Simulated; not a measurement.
**BGe+ (quintet): inputs that go wrong**

3 inputs are run for BGe+ (quintet) as typed; the log has to tell whether the result can be used and what must change.

The runs use an electronic-structure code, Gaussian basis; the settings change from run to run.

11 further runs of the same task are left out: 5 that didn't finish, 6 set aside as unsound or not needed.

## (1) What is computed

The geometry is a PBE0/def2-TZVP stationary point (not a proven minimum) of the parent state, kept for this charge and spin. No spin-orbit coupling is included. 

2 atoms, charge 1, spin multiplicity 5.

Atoms are counted from 1 here; the program's logs count them from 0.

Bond lengths: Ge1–B2 2.179 Å.

Geometry (Å):

| atom | x (Å) | y (Å) | z (Å) |
| --- | --- | --- | --- |
| Ge1 | 0.0000 | 0.0000 | 0.0000 |
| B2 | 0.0000 | 0.0000 | 2.1788 |

## (2) Attempt 1

Contents of in.yaml:

```yaml
crystal:
  periodic: [false, false, false]
  atoms:
    - {symbol: Ge, position_ang: [0.000000, 0.000000, 0.000000]}
    - {symbol: B, position_ang: [0.000000, 0.000000, 2.178800]}
basis:
  gaussian: {orbitals: cc-pVDZ}
total_charge: 1
magnetization: {spin_polarized: false, initial_magnetization: 4}
correlation: {active_space: {window: {electrons: 2, orbitals: 200}}}
```

Started as:

```console
$ dft run in.yaml --threads 1 --pin off --events-out ev --progress --plain --max-ram 2393MiB
```

Log:

```text
Functional definition: HF
  name "HF"
  cite "Fock, Z. Phys. 61, 126 (1930) doi:10.1007/BF01340294"
  parent pbe
  exchange = exact_x
  correlation = 0
462 factors; integrals over basis functions are off by at most 7.8e-4 eV
mean field evaluation 1: about -57130.2292 eV, gradient 6.8e0 eV
mean field evaluation 2: about -57130.2921 eV, gradient 6.9e0 eV
mean field evaluation 4: about -57131.0788 eV, gradient 2.3e0 eV
mean field evaluation 8: about -57131.1490 eV, gradient 8.3e-2 eV
mean field evaluation 16: about -57131.1494 eV, gradient 3.3e-2 eV
mean field evaluation 32: about -57131.1801 eV, gradient 1.3e0 eV
mean field evaluation 64: about -57121.6049 eV, gradient 1.4e1 eV
mean field evaluation 96: about -57130.1993 eV, gradient 6.6e0 eV
mean field -57131.22625233 eV, -2099.5338398371 hartree, gradient 2.2e-6 eV, S^2 6.000000; 6 other end points of the search recorded, 0 dependent functions left out
reference -57131.22625233 eV, -2099.5338398371 hartree; 20, 16 occupied and 21, 25 virtual orbitals, 462 factors
Error: 2 electrons in 200 orbitals form no window around the highest filled level of the reference
```

It took 1.1 s on 1 thread of Arm Neoverse V2, shared host.

What is wrong: The run stopped with an error. The active window can't be built from these electrons and orbitals. Cure: choose counts that fit the spin, the electrons and the basis.

## (3) Attempt 2

Contents of in.yaml:

```yaml
crystal:
  periodic: [false, false, false]
  atoms:
    - {symbol: Ge, position_ang: [0.000000, 0.000000, 0.000000]}
    - {symbol: B, position_ang: [0.000000, 0.000000, 2.178800]}
basis:
  gaussian: {orbitals: def2-SVP}
total_charge: 1
magnetization: {spin_polarized: false, initial_magnetization: 4}
correlation: {method: sc_nevpt2, electrons: valence, active_space: {window: {electrons: 6, orbitals: 6}, states: [{multiplicity: 5, irrep: 12, weights: [1]}]}}
```

The command is unchanged.

Log:

```text
Functional definition: HF
  name "HF"
  cite "Fock, Z. Phys. 61, 126 (1930) doi:10.1007/BF01340294"
  parent pbe
  exchange = exact_x
  correlation = 0
726 factors; integrals over basis functions are off by at most 1.4e-7 eV
mean field evaluation 1: about -57123.2858 eV, gradient 7.2e0 eV
mean field evaluation 2: about -57123.3105 eV, gradient 7.3e0 eV
mean field evaluation 4: about -57124.1239 eV, gradient 2.9e0 eV
mean field evaluation 8: about -57124.1966 eV, gradient 1.4e-1 eV
mean field evaluation 16: about -57124.1981 eV, gradient 5.2e-2 eV
mean field evaluation 32: about -57124.2551 eV, gradient 1.2e0 eV
mean field evaluation 64: about -57114.5158 eV, gradient 1.5e1 eV
mean field evaluation 96: about -57124.2775 eV, gradient 4.1e-1 eV
mean field -57124.28433007 eV, -2099.2787288996 hartree, gradient 2.5e-6 eV, S^2 6.000000; 5 other end points of the search recorded, 0 dependent functions left out
reference -57124.28433007 eV, -2099.2787288996 hartree; 20, 16 occupied and 26, 30 virtual orbitals, 726 factors
Error: the irrep 12 is not accepted for these orbitals, which take A1, B1, B2, A2, or 1 to 4
```

It took 1.1 s on 1 thread of Arm Neoverse V2, shared host.

What is wrong: The run stopped with an error. The symmetry label isn't in the molecule's group. Fix: name an irrep that the log lists.

## (4) Attempt 3

Contents of in.yaml:

```yaml
crystal:
  periodic: [false, false, false]
  atoms:
    - {symbol: Ge, position_ang: [0.000000, 0.000000, 0.000000]}
    - {symbol: B, position_ang: [0.000000, 0.000000, 2.178800]}
basis:
  gaussian: {orbitals: cc-pVDZ, fitting: {mean_field: def2-universal-jkfit}}
total_charge: 1
magnetization: {spin_polarized: false, initial_magnetization: 4}
correlation: {active_space: {ras: {orbitals: [1, 4, 21], electrons: 7, max_holes: 2, max_particles: 2}, fixed_orbitals: true}}
```

The command is unchanged.

Log:

```text
Functional definition: HF
  name "HF"
  cite "Fock, Z. Phys. 61, 126 (1930) doi:10.1007/BF01340294"
  parent pbe
  exchange = exact_x
  correlation = 0
341 factors; integrals over basis functions are off by at most 3.9e-2 eV
mean field evaluation 1: about -57130.2900 eV, gradient 6.9e0 eV
mean field evaluation 2: about -57130.9372 eV, gradient 4.3e0 eV
mean field evaluation 4: about -57131.1455 eV, gradient 3.0e-1 eV
mean field evaluation 8: about -57131.1470 eV, gradient 3.1e-2 eV
mean field evaluation 16: about -57131.1477 eV, gradient 1.0e-3 eV
mean field evaluation 32: about -57131.2126 eV, gradient 5.1e-1 eV
mean field -57131.22409176 eV, -2099.5337604376 hartree, gradient 1.3e-6 eV, S^2 6.000000; 5 other end points of the search recorded, 0 dependent functions left out
reference -57131.22409176 eV, -2099.5337604376 hartree; 20, 16 occupied and 21, 25 virtual orbitals, 341 factors
Error: 7 electrons in 26 orbitals form no window around the highest filled level of the reference
```

Wall time 0.78 s (1 thread of Arm Neoverse V2, shared host).

**Diagnosis.** The run stopped with an error. The electron count of the restricted space is wrong. To mend it, count the correlated electrons again.

## (5) Summary

| attempt | level | ended | cause | time |
| --- | --- | --- | --- | --- |
| 1 | CASSCF(2,200)/cc-pVDZ | stopped by an error | the active window can't be built from these electrons and orbitals | 1.1 s |
| 2 | NEVPT2(6,6)/def2-SVP | stopped by an error | the symmetry label isn't in the molecule's group | 1.1 s |
| 3 | CISD/cc-pVDZ | stopped by an error | the electron count of the restricted space is wrong | 0.78 s |

3 stopped by an error.
